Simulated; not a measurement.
# GaP: a test of stability by relaxation, part 2 of 2

Aim: for GaP, disturb the structure and relax it again.

DFT r2SCAN, scalar-relativistic, plane waves, PAW. Earlier steps stand in the parts before.

## 5. Relaxing from there

input.yaml reads:

```yaml
crystal:
  lattice:
    - [-0.1717149909, -3.3241948257, -3.2281952579]
    - [-0.3876754759, 2.5899641381, -2.4939645703]
    - [5.4270346246, -0.215960485, 0.5593904667]
  atoms:
    - { symbol: Ga, position: [0.575173813, 0.5432625987, 0.4903467169] }
    - { symbol: Ga, position: [0.0646827377, -0.0184742005, -0.1275239354] }
    - { symbol: P, position: [0.0125136951, 0.3828906131, 0.3715173867] }
    - { symbol: P, position: [0.3476297542, 0.0923209887, 0.7656598318] }
basis:
  ecutwfc: 500
kpoints:
  mp_grid: { grid: [6, 6, 4] }
hamiltonian:
  xc: r2scan
scf:
  occupations: { method: gaussian, width: 0.05 }
output:
  forces: true
  stress: true
  eigenvalues: true
relax:
  adjacent_minimum: "off"
  f_tol: 0.01
  max_steps: 80
  cell: { stress_tol: 0.1 }
```

The run is started by

```bash
$ dft run input.yaml --threads 1 --pin off --max-ram 2560MiB --backend cpu --events-out ev --progress --plain --runs-dir out
```

What it wrote:

```text
Warning: RAYON_NUM_THREADS=1 ignored (pool sized by the plan → 1); use --threads N
Engine: dft, x86_64-unknown-linux-gnu
Pseudopotentials: kind: paw
Pseudopotential: Ga, paw, valence charge 13, recommended cutoff 500 eV (meta_gga), Ga.paw
Pseudopotential: P, paw, valence charge 5, recommended cutoff 500 eV (meta_gga), P.paw
Functional definition: r2SCAN
  parameter k0 = 0.174
  parameter k1 = 0.065
  parameter a1 = 4.9479
  exchange = r2scan_x(k0 = k0, k1 = k1, a1 = a1)
  correlation = r2scan_c
Crystal: 4 atoms, lattice volume = 89.220 Å³
Basis set: ecut = 500 eV, 2275 PW (Γ), exchange–correlation on 144×108×160 points (64 copies of the dense FFT grid, shifted against one another)
Bands: 22, of which v1, the nominal top of the filled ones, is band 18 counted from 1 (17 counted from 0)
Symmetry: 1 space group operations
Space group: P1 (ITA 1), of the structure as read, at distance tolerance 4.5e-5 Å
k-points: 76 of 144 (time reversal used)
Non-local potential: Ga, projectors of the file, l = 0: 2, l = 1: 2, l = 2: 3, l = 3: 1
Non-local potential: P, projectors of the file, l = 0: 2, l = 1: 2, l = 2: 2
PAW form: soft (Blöchl's): semilocal exchange-correlation on the pseudo side does not see the compensation charge
PAW frozen core: Ga, regenerated for the run's functional (the file was generated under x = pbe(κ = 0.804, μ = 0.2195149727645171), c = pbe(β = 0.06672455060314922))
PAW frozen core: P, regenerated for the run's functional (the file was generated under x = pbe(κ = 0.804, μ = 0.2195149727645171), c = pbe(β = 0.06672455060314922))
PAW one-centre angular grid: Ga, 590 points (default); XC on 160 Gauss nodes
PAW one-centre angular grid: P, 302 points (default); XC on 160 Gauss nodes
Initial density: superposition of atomic densities (neutral atoms: chi_scale 0, normalization atom), corrected by the library's trained network
Initial wavefunctions: pseudopotential atomic-orbital guess
Functional: x = r2scan, c = r2scan; τ floored in thin density (d = 2e-4 eV/Å³)
SCF iter   1: F=—  HF=-9088.350456 eV  |F-HF|=—  |Δ(HF+E_count)|=         —  Δρ=8.19e-3  dr2=6.65e-2  dr2_τ=6.98e-2  ethr=1.77e-3  ⟨swp⟩=6.9  Hψ=9466  notcnv=0
preconditioner: auto → LDOS  [metal: Δε(μ)=0.005 eV  Ē_g=13.963 eV  σ=0.050 eV  W_gap=0.06  n_scr=20 (ndim 8)  ℏωp=23.6 eV  f_vac=0.029  D(μ)=2.66/eV (n_scr^D=16)  β→1.0]
SCF iter   2: F=—  HF=-9088.380773 eV  |F-HF|=—  |Δ(HF+E_count)|=   3.03e-2  Δρ=5.39e-3  dr2=2.00e-2  dr2_τ=3.98e-4  ethr=1.85e-4  ⟨swp⟩=3.0  Hψ=4271  notcnv=0  defer=9
SCF iter   3: F=—  HF=-9088.365654 eV  |F-HF|=—  |Δ(HF+E_count)|=   1.51e-2  Δρ=2.14e-3  dr2=3.24e-3  dr2_τ=3.58e-5  ethr=5.57e-5  ⟨swp⟩=2.0  Hψ=3329  notcnv=0  defer=9
SCF iter   4: F=—  HF=-9088.364314 eV  |F-HF|=—  |Δ(HF+E_count)|=   1.34e-3  Δρ=4.66e-4  dr2=2.89e-4  dr2_τ=2.17e-6  ethr=9.00e-6  ⟨swp⟩=2.0  Hψ=3103  notcnv=0  defer=9
SCF iter   5: F=—  HF=-9088.364330 eV  |F-HF|=—  |Δ(HF+E_count)|=   1.65e-5  Δρ=1.53e-4  dr2=3.87e-5  dr2_τ=5.53e-7  ethr=8.02e-7  ⟨swp⟩=2.0  Hψ=2655  notcnv=0  defer=9
SCF iter   6: F=—  HF=-9088.364332 eV  |F-HF|=—  |Δ(HF+E_count)|=   2.16e-6  Δρ=4.92e-5  dr2=3.20e-6  dr2_τ=3.57e-8  ethr=1.08e-7  ⟨swp⟩=2.0  Hψ=3039  notcnv=0  defer=9
SCF iter   7: F=—  HF=-9088.364332 eV  |F-HF|=—  |Δ(HF+E_count)|=   1.77e-7  Δρ=2.04e-5  dr2=4.73e-7  dr2_τ=5.65e-9  ethr=8.88e-9  ⟨swp⟩=2.3  Hψ=3059  notcnv=0  defer=9
SCF iter   8: F=-9088.364332 eV  HF=-9088.364332 eV  |F-HF|=1.44e-8  |Δ(HF+E_count)|=   1.17e-7  Δρ=5.86e-6  dr2=4.63e-8  dr2_τ=6.86e-10  ethr=2.78e-10  ⟨swp⟩=8.9  Hψ=9527  notcnv=0
SCF 1 converged in 8 iterations: F = -9088.364332 eV  dr2 = 4.63e-8
relax step   1: F+E_penalty+E_count = -9088.36433234 eV  Δ(F+E_penalty+E_count) = +0.000e0 eV  max|allowed force component| = 2.897e1 eV/Å  Δτ_max = 0.0000 Å  P = +29.249 GPa  Ω = 89.220 Å³  (8 SCF iters, dr2 threshold 1.00e-7 eV, accepted)
Crystal: 4 atoms, lattice volume = 88.154 Å³
Basis set: ecut = 500 eV, 2253 PW (Γ), exchange–correlation on 144×108×160 points (64 copies of the dense FFT grid, shifted against one another)
Initial density: handed on by an earlier stage of this run
Initial wavefunctions: those handed on with the density
iter 1 solved again at ethr=2.06e-3 eV; its pass at ethr=3.10e-3 eV (dr2=7.43e-1 eV) is discarded
SCF iter   1: F=—  HF=-9095.550808 eV  |F-HF|=—  |Δ(HF+E_count)|=         —  Δρ=2.45e-2  dr2=7.43e-1  dr2_τ=3.79e-1  ethr=2.06e-3  ⟨swp⟩=1.0  Hψ=10473  notcnv=0
preconditioner: auto → LDOS  [metal: Δε(μ)=0.007 eV  Ē_g=13.680 eV  σ=0.050 eV  W_gap=0.08  n_scr=20 (ndim 8)  ℏωp=23.7 eV  f_vac=0.018  D(μ)=2.64/eV (n_scr^D=16)  β→1.0]
SCF iter   2: F=—  HF=-9095.666888 eV  |F-HF|=—  |Δ(HF+E_count)|=   1.16e-1  Δρ=1.54e-2  dr2=3.19e-1  dr2_τ=7.80e-3  ethr=2.06e-3  ⟨swp⟩=3.7  Hψ=3730  notcnv=0  defer=7
SCF iter   3: F=—  HF=-9095.570380 eV  |F-HF|=—  |Δ(HF+E_count)|=   9.65e-2  Δρ=3.23e-3  dr2=1.43e-2  dr2_τ=2.05e-4  ethr=8.85e-4  ⟨swp⟩=3.0  Hψ=3985  notcnv=0  defer=10
SCF iter   4: F=—  HF=-9095.569174 eV  |F-HF|=—  |Δ(HF+E_count)|=   1.21e-3  Δρ=1.54e-3  dr2=3.34e-3  dr2_τ=1.42e-5  ethr=3.97e-5  ⟨swp⟩=2.1  Hψ=3400  notcnv=0  defer=10
SCF iter   5: F=—  HF=-9095.568455 eV  |F-HF|=—  |Δ(HF+E_count)|=   7.20e-4  Δρ=5.81e-4  dr2=5.48e-4  dr2_τ=3.94e-6  ethr=9.27e-6  ⟨swp⟩=2.0  Hψ=3051  notcnv=0  defer=10
SCF iter   6: F=—  HF=-9095.568270 eV  |F-HF|=—  |Δ(HF+E_count)|=   1.85e-4  Δρ=2.13e-4  dr2=8.89e-5  dr2_τ=7.05e-7  ethr=1.52e-6  ⟨swp⟩=2.0  Hψ=3034  notcnv=0  defer=10
SCF iter   7: F=—  HF=-9095.568271 eV  |F-HF|=—  |Δ(HF+E_count)|=   1.20e-6  Δρ=7.62e-5  dr2=1.01e-5  dr2_τ=1.06e-7  ethr=2.47e-7  ⟨swp⟩=2.4  Hψ=2553  notcnv=0  defer=10
SCF iter   8: F=—  HF=-9095.568272 eV  |F-HF|=—  |Δ(HF+E_count)|=   7.32e-7  Δρ=2.19e-5  dr2=5.54e-7  dr2_τ=1.02e-8  ethr=2.82e-8  ⟨swp⟩=2.9  Hψ=3290  notcnv=0  defer=10
SCF iter   9: F=-9095.568272 eV  HF=-9095.568272 eV  |F-HF|=3.29e-8  |Δ(HF+E_count)|=   1.13e-7  Δρ=9.04e-6  dr2=6.19e-8  dr2_τ=9.25e-10  ethr=1.11e-9  ⟨swp⟩=7.6  Hψ=8468  notcnv=0
SCF 2 converged in 9 iterations: F = -9095.568272 eV  dr2 = 6.19e-8
relax step   2: F+E_penalty+E_count = -9095.56827186 eV  Δ(F+E_penalty+E_count) = -7.204e0 eV  max|allowed force component| = 7.624e0 eV/Å  Δτ_max = 0.1949 Å  P = +5.231 GPa  Ω = 88.154 Å³  energy of the carried Pulay correction = +2.551e-4 eV  (9 SCF iters, dr2 threshold 4.00e-7 eV, accepted)
Crystal: 4 atoms, lattice volume = 89.677 Å³
Basis set: ecut = 500 eV, 2279 PW (Γ), exchange–correlation on 144×108×160 points (64 copies of the dense FFT grid, shifted against one another)
iter 1 solved again at ethr=1.29e-3 eV; its pass at ethr=3.10e-3 eV (dr2=4.64e-1 eV) is discarded
SCF iter   1: F=—  HF=-9096.892668 eV  |F-HF|=—  |Δ(HF+E_count)|=         —  Δρ=1.77e-2  dr2=4.66e-1  dr2_τ=3.06e-1  ethr=1.29e-3  ⟨swp⟩=1.1  Hψ=11958  notcnv=0
preconditioner: auto → LDOS  [metal: Δε(μ)=0.018 eV  Ē_g=13.692 eV  σ=0.050 eV  W_gap=0.20  n_scr=20 (ndim 8)  ℏωp=23.5 eV  f_vac=0.019  D(μ)=1.51/eV (n_scr^D=8)  β→1.0]
SCF iter   2: F=—  HF=-9097.245870 eV  |F-HF|=—  |Δ(HF+E_count)|=   3.53e-1  Δρ=1.24e-2  dr2=2.77e-1  dr2_τ=4.71e-3  ethr=1.29e-3  ⟨swp⟩=4.0  Hψ=3825  notcnv=0
SCF iter   3: F=—  HF=-9097.166379 eV  |F-HF|=—  |Δ(HF+E_count)|=   7.95e-2  Δρ=2.72e-3  dr2=7.40e-3  dr2_τ=1.10e-4  ethr=7.70e-4  ⟨swp⟩=4.0  Hψ=4057  notcnv=0  defer=6
SCF iter   4: F=—  HF=-9097.166983 eV  |F-HF|=—  |Δ(HF+E_count)|=   6.04e-4  Δρ=8.50e-4  dr2=1.07e-3  dr2_τ=3.00e-5  ethr=2.06e-5  ⟨swp⟩=2.2  Hψ=3446  notcnv=0  defer=6
SCF iter   5: F=—  HF=-9097.166914 eV  |F-HF|=—  |Δ(HF+E_count)|=   6.93e-5  Δρ=2.43e-4  dr2=9.55e-5  dr2_τ=2.61e-6  ethr=2.97e-6  ⟨swp⟩=2.0  Hψ=3036  notcnv=0  defer=6
SCF iter   6: F=—  HF=-9097.166910 eV  |F-HF|=—  |Δ(HF+E_count)|=   3.42e-6  Δρ=9.78e-5  dr2=8.01e-6  dr2_τ=1.14e-7  ethr=2.65e-7  ⟨swp⟩=2.1  Hψ=3057  notcnv=0  defer=6
SCF iter   7: F=—  HF=-9097.166915 eV  |F-HF|=—  |Δ(HF+E_count)|=   4.24e-6  Δρ=3.34e-5  dr2=1.01e-6  dr2_τ=2.32e-8  ethr=2.23e-8  ⟨swp⟩=2.0  Hψ=3054  notcnv=0  defer=6
SCF iter   8: F=-9097.166915 eV  HF=-9097.166915 eV  |F-HF|=3.29e-8  |Δ(HF+E_count)|=   7.78e-7  Δρ=1.23e-5  dr2=2.06e-7  dr2_τ=2.47e-9  ethr=1.11e-9  ⟨swp⟩=8.8  Hψ=10831  notcnv=0
SCF 3 converged in 8 iterations: F = -9097.166915 eV  dr2 = 2.06e-7
relax step   3: F+E_penalty+E_count = -9097.16691546 eV  Δ(F+E_penalty+E_count) = -1.599e0 eV  max|allowed force component| = 3.635e0 eV/Å  Δτ_max = 0.1859 Å  P = +0.603 GPa  Ω = 89.677 Å³  energy of the carried Pulay correction = -1.084e-4 eV  (8 SCF iters, dr2 threshold 4.00e-7 eV, accepted)
[... from here on, the SCF cycles and remarks between the steps are left out ...]
relax step   4: F+E_penalty+E_count = -9098.18527157 eV  Δ(F+E_penalty+E_count) = -1.018e0 eV  max|allowed force component| = 2.593e0 eV/Å  Δτ_max = 0.1947 Å  P = -0.081 GPa  Ω = 90.461 Å³  energy of the carried Pulay correction = -2.932e-4 eV  (8 SCF iters, dr2 threshold 4.00e-7 eV, accepted)
relax step   5: F+E_penalty+E_count = -9098.92403109 eV  Δ(F+E_penalty+E_count) = -7.388e-1 eV  max|allowed force component| = 1.891e0 eV/Å  Δτ_max = 0.2000 Å  P = -1.255 GPa  Ω = 90.701 Å³  energy of the carried Pulay correction = -3.496e-4 eV  (7 SCF iters, dr2 threshold 4.00e-7 eV, accepted)
relax step   6: F+E_penalty+E_count = -9099.61370257 eV  Δ(F+E_penalty+E_count) = -6.897e-1 eV  max|allowed force component| = 1.638e0 eV/Å  Δτ_max = 0.1955 Å  P = -3.039 GPa  Ω = 89.998 Å³  energy of the carried Pulay correction = -1.843e-4 eV  (8 SCF iters, dr2 threshold 4.00e-7 eV, accepted)
relax step   7: F+E_penalty+E_count = -9100.26589196 eV  Δ(F+E_penalty+E_count) = -6.522e-1 eV  max|allowed force component| = 1.557e0 eV/Å  Δτ_max = 0.1951 Å  P = -4.534 GPa  Ω = 88.538 Å³  energy of the carried Pulay correction = +1.628e-4 eV  (7 SCF iters, dr2 threshold 4.00e-7 eV, accepted)
relax step   8: F+E_penalty+E_count = -9100.74893533 eV  Δ(F+E_penalty+E_count) = -4.830e-1 eV  max|allowed force component| = 8.418e-1 eV/Å  Δτ_max = 0.1927 Å  P = -4.068 GPa  Ω = 85.563 Å³  energy of the carried Pulay correction = +8.884e-4 eV  (8 SCF iters, dr2 threshold 4.00e-7 eV, accepted)
relax step   9: F+E_penalty+E_count = -9100.95508591 eV  Δ(F+E_penalty+E_count) = -2.062e-1 eV  max|allowed force component| = 2.438e-2 eV/Å  Δτ_max = 0.0816 Å  P = +1.210 GPa  Ω = 79.937 Å³  energy of the carried Pulay correction = +2.331e-3 eV  (7 SCF iters, dr2 threshold 4.00e-7 eV, accepted)
relax step  10: F+E_penalty+E_count = -9100.95894034 eV  Δ(F+E_penalty+E_count) = -3.854e-3 eV  max|allowed force component| = 3.185e-3 eV/Å  Δτ_max = 0.0054 Å  P = -0.127 GPa  Ω = 81.128 Å³  energy of the carried Pulay correction = +2.017e-3 eV  (7 SCF iters, dr2 threshold 4.00e-7 eV, accepted)
relax step  11: F+E_penalty+E_count = -9100.95902133 eV  Δ(F+E_penalty+E_count) = -8.099e-5 eV  max|allowed force component| = 3.120e-4 eV/Å  Δτ_max = 0.0008 Å  P = -0.002 GPa  Ω = 81.013 Å³  energy of the carried Pulay correction = +2.047e-3 eV  (4 SCF iters, dr2 threshold 5.56e-8 eV, accepted)
Basis set: ecut = 500 eV, 1999 PW (Γ), exchange–correlation on 120×120×160 points (64 copies of the dense FFT grid, shifted against one another)
Initial wavefunctions: pseudopotential atomic-orbital guess (no wavefunctions were taken with the density)
iter 1 solved again at ethr=6.37e-7 eV; its pass at ethr=3.10e-3 eV (dr2=2.29e-4 eV) is discarded
SCF iter   1: F=—  HF=-9100.958486 eV  |F-HF|=—  |Δ(HF+E_count)|=         —  Δρ=5.88e-4  dr2=9.20e-6  dr2_τ=1.89e-5  ethr=6.37e-7  ⟨swp⟩=3.2  Hψ=12867  notcnv=0
preconditioner: auto → Resta (q_TF=auto, 2.383 Å⁻¹)  ε∞=3.9  [insulator: Δε(μ)=1.878 eV  Ē_g=14.606 eV  σ=0.050 eV  W_gap=1.00  n_scr=20 (ndim 8)  ℏωp=24.8 eV  f_vac=0.008  D(μ)=0.00/eV (n_scr^D=0)  ε∞_Penn≈3.9]
SCF iter   2: F=—  HF=-9100.959717 eV  |F-HF|=—  |Δ(HF+E_count)|=   1.23e-3  Δρ=2.97e-4  dr2=2.28e-6  dr2_τ=1.34e-5  ethr=2.55e-8  ⟨swp⟩=2.0  Hψ=3039  notcnv=0
SCF iter   3: F=—  HF=-9100.959869 eV  |F-HF|=—  |Δ(HF+E_count)|=   1.52e-4  Δρ=2.43e-5  dr2=8.83e-8  dr2_τ=6.02e-8  ethr=6.33e-9  ⟨swp⟩=2.1  Hψ=3050  notcnv=0
SCF iter   4: F=—  HF=-9100.959869 eV  |F-HF|=—  |Δ(HF+E_count)|=   5.70e-7  Δρ=5.49e-6  dr2=5.62e-9  dr2_τ=1.85e-9  ethr=2.45e-10  ⟨swp⟩=2.0  Hψ=3058  notcnv=0
SCF iter   5: F=—  HF=-9100.959869 eV  |F-HF|=—  |Δ(HF+E_count)|=   3.41e-8  Δρ=1.98e-6  dr2=1.05e-9  dr2_τ=1.17e-10  ethr=1.56e-11  ⟨swp⟩=2.6  Hψ=3303  notcnv=0
SCF iter   6: F=-9100.959869 eV  HF=-9100.959869 eV  |F-HF|=3.82e-11  |Δ(HF+E_count)|=   2.50e-9  Δρ=2.81e-7  dr2=4.40e-11  dr2_τ=1.66e-12  ethr=1.00e-12  ⟨swp⟩=4.2  Hψ=8296  notcnv=0
SCF 12 converged in 6 iterations: F = -9100.959869 eV  dr2 = 4.40e-11
relax step  12: F+E_penalty+E_count = -9100.95986941 eV  Δ(F+E_penalty+E_count) = -8.481e-4 eV  max|allowed force component| = 8.484e-4 eV/Å  Δτ_max = 0.0000 Å  P = -0.005 GPa  Ω = 81.013 Å³  stress off target by 3.02e-2 GPa  SCF on the basis re-selected at this cell (its energy is not comparable with the rows above)  (6 SCF iters)
basis re-selected at this cell: Δ(F+E_penalty+E_count) = -8.481e-4 eV, ΔP = -0.003 GPa vs the last step (what re-selecting the basis moved, of the pressure what is left beyond the Pulay correction that the steps carried, after the strain that the cell walked since its last selection, with what the two solves' SCF thresholds leave and, on support functions, any second-order correction that the steps lacked; it is no measure of the basis error at this ecutwfc). The dense FFT grid was sized anew with the basis: this SCF ran on 30×30×40 points, the steps before it on 36×27×40, so part of this shift can come from that change (see relax.cell in the input reference). This SCF's stress stands 3.02e-2 GPa from its target on what of the cell is left free (relax.cell.stress_tol is 1.00e-1 GPa) and its largest allowed force component is 8.48e-4 eV/Å (relax.f_tol is 1.00e-2 eV/Å): within both
SCF converged after 6 iterations
Free energy (F): -9100.959869 eV
Harris-Foulkes:  -9100.959869 eV  (|F-HF|=3.82e-11)
Internal energy: -9100.959869 eV  (E = F + TS)
E sigma→0 (E₀):  -9100.959869 eV
Fermi energy:    7.838086 eV
--- Per-component energies (eV) ---
  E_band       = -135.475809
  E_kinetic    = 370.943247
  E_local      = -4406.283079  (includes V_loc(G=0)·N_el)
  E_nonlocal   = 920.916138
  E_hartree    = 2041.322297
  E_xc         = -241.960124
  E_vxc        = -249.639103  (∫ρ·V_xc dr)
  E_paw        = -5159.679473  (= ΣΔE_a)
  E_vpaw       = -866.085893  (= ΣTr[D̂ρ^β])
  E_aug_tail   = -0.000094  (compensation charges beyond the density's cutoff)
  E_vtau       = 12.028515  (kinetic-family band-sum trace: ∫τ·v_τ [+ j·A + Jᵃ·Aᵃ] dr)
  E_ewald      = -2624.730957
  E_core_change = -1.487824  (= ΣΔE_core)
  E_smearing   = -0.000000  (= −TS)
  E_closure    = 0.000000  (closes the sum)
  Σ components = -9100.959869   (vs F -9100.959869, Δ=0.00e0)
--- Forces (eV/Å), atoms counted from 1 ---
  atom   1  Ga     0.00036796     0.00052516    -0.00038068
  atom   2  Ga     0.00047332     0.00084868    -0.00014980
  atom   3  P     -0.00031827    -0.00081964     0.00020127
  atom   4  P     -0.00052150    -0.00055315     0.00032784
  max |Σ_I F_I| component: 1.51e-6 eV/Å
--- Stress (GPa, compression-positive) ---
       -0.001952       0.012427      -0.020097
        0.012427      -0.012313      -0.019285
       -0.020097      -0.019285      -0.001873
  P = ⅓ Tr σ = -0.0054 GPa (-0.054 kbar)
--- Band table (eV; the first three rows and the last of 76) ---
  k-point 0: bands = ["-8.2273", "-8.0967", "-8.0966", "-8.0956", "-8.0265", "-8.0264", "-8.0224", "-7.9846", "-7.9835", "-7.9603", "-6.1283", "-3.0290", "-0.0559", "4.0810", "4.0845", "6.8881", "6.8904", "6.8994", "8.7939", "8.9740", "9.2521", "11.0629"]
  k-point 1: bands = ["-8.2126", "-8.1218", "-8.0869", "-8.0868", "-8.0372", "-8.0372", "-8.0162", "-7.9890", "-7.9801", "-7.9637", "-5.8436", "-3.8621", "1.0908", "4.3550", "4.3585", "5.3817", "6.2146", "6.2175", "8.7777", "9.7092", "10.2014", "10.8284"]
  k-point 2: bands = ["-8.1724", "-8.1723", "-8.0625", "-8.0625", "-8.0625", "-8.0625", "-8.0018", "-8.0018", "-7.9719", "-7.9719", "-5.0372", "-5.0372", "3.1696", "3.1696", "5.1313", "5.1314", "5.1346", "5.1347", "9.3310", "9.3310", "11.0050", "11.0050"]
  k-point 75: bands = ["-8.2089", "-8.2089", "-8.0535", "-8.0535", "-8.0311", "-8.0311", "-7.9997", "-7.9997", "-7.9753", "-7.9753", "-2.9419", "-2.9418", "0.1538", "0.1538", "3.1837", "3.1837", "3.3520", "3.3520", "11.9353", "11.9353", "12.1969", "12.1970"]
--- Relaxed structure (11 steps of the walk, 11 accepted, 1 SCFs on fresh bases) ---
  F+E_penalty+E_count = -9100.95986941 eV   max|allowed force component| = 8.484e-4 eV/Å   (the final SCF, on the basis selected at the relaxed cell)
  cell:  # Å, volume = 81.0134 Å³
    - [-4.645469716463291e-5, -2.727880953702539, -2.727510449932477]
    - [-0.00033805485334109653, 2.7270949281088743, -2.7267729150182287]
    - [5.445732473183381, -0.0006917420649943107, 0.0012596958903533517]
  atoms:
    - { symbol: Ga, position: [0.4999914356175683, 0.4999595982828215, 0.4999781775917546] }
    - { symbol: Ga, position: [3.2142375583730056e-5, -4.048080685517026e-5, -2.3012433236742975e-5] }
    - { symbol: P, position: [-2.798400797118794e-5, 0.500041477898391, 0.25002120985839266] }
    - { symbol: P, position: [0.5000044060148193, 3.940462564311353e-5, 0.7500236249830898] }
```

Wall time 14 min (1 thread of Intel Xeon at 2.50GHz (Skylake/Cascade Lake), shared host); peak memory 0.58 GiB.

The steps of the relaxation:

```
step  E - E(step 1) (eV/cell)  largest force component (eV/Å)  pressure (GPa)  volume (Å³)
   1                   0.0000                         28.9739           29.25        89.22
   2                  -7.2039                          7.6238            5.23        88.15
   3                  -8.8026                          3.6352            0.60        89.68
   4                  -9.8209                          2.5930           -0.08        90.46
   5                 -10.5597                          1.8905           -1.25        90.70
   6                 -11.2494                          1.6375           -3.04        90.00
   7                 -11.9016                          1.5573           -4.53        88.54
   8                 -12.3846                          0.8418           -4.07        85.56
   9                 -12.5908                          0.0244            1.21        79.94
  10                 -12.5946                          0.0032           -0.13        81.13
  11                 -12.5947                          0.0003            0.00        81.01
  12                 -12.5955                          0.0008           -0.01        81.01
```

Step 1 is the start. Step 12 repeats the geometry before it on a plane-wave basis chosen anew for that cell, so its energy need not be comparable with the rows above.

|  | before | after | change |
| --- | --- | --- | --- |
| a (Å) | 4.637 | 3.858 | -16.8 % |
| b (Å) | 3.616 | 3.856 | +6.6 % |
| c (Å) | 5.460 | 5.446 | -0.3 % |
| α (°) | 101.86 | 90.02 | -11.6 % |
| β (°) | 94.58 | 90.00 | -4.8 % |
| γ (°) | 91.68 | 90.01 | -1.8 % |
| volume (Å³/atom) | 22.30 | 20.25 | -9.2 % |
| shortest distance (Å) | 1.552 | 2.360 | +52.1 % |
| space group (0.01 Å) | P1 | I-4m2 | changed |

## 6. Summary of results

The summary covers parts 1 to 2. Changes of volume or cell count from the first structure of part 1.

| quantity | value |
| --- | --- |
| cost of the disturbance | 3148.9 meV/atom |
| end of the relaxation, from the reference | -0.0 meV/atom |
| final space group | F-43m (tolerance 0.05 Å; reference F-43m) |
| volume change | +0.06 % |

What this shows: The relaxation returns to the undisturbed structure, within 1.5 meV/atom: a sign of a true local minimum against this disturbance. Where forces pass 15 eV/Å atoms stand far too close, the PAW spheres overlap strongly and those numbers are rough.
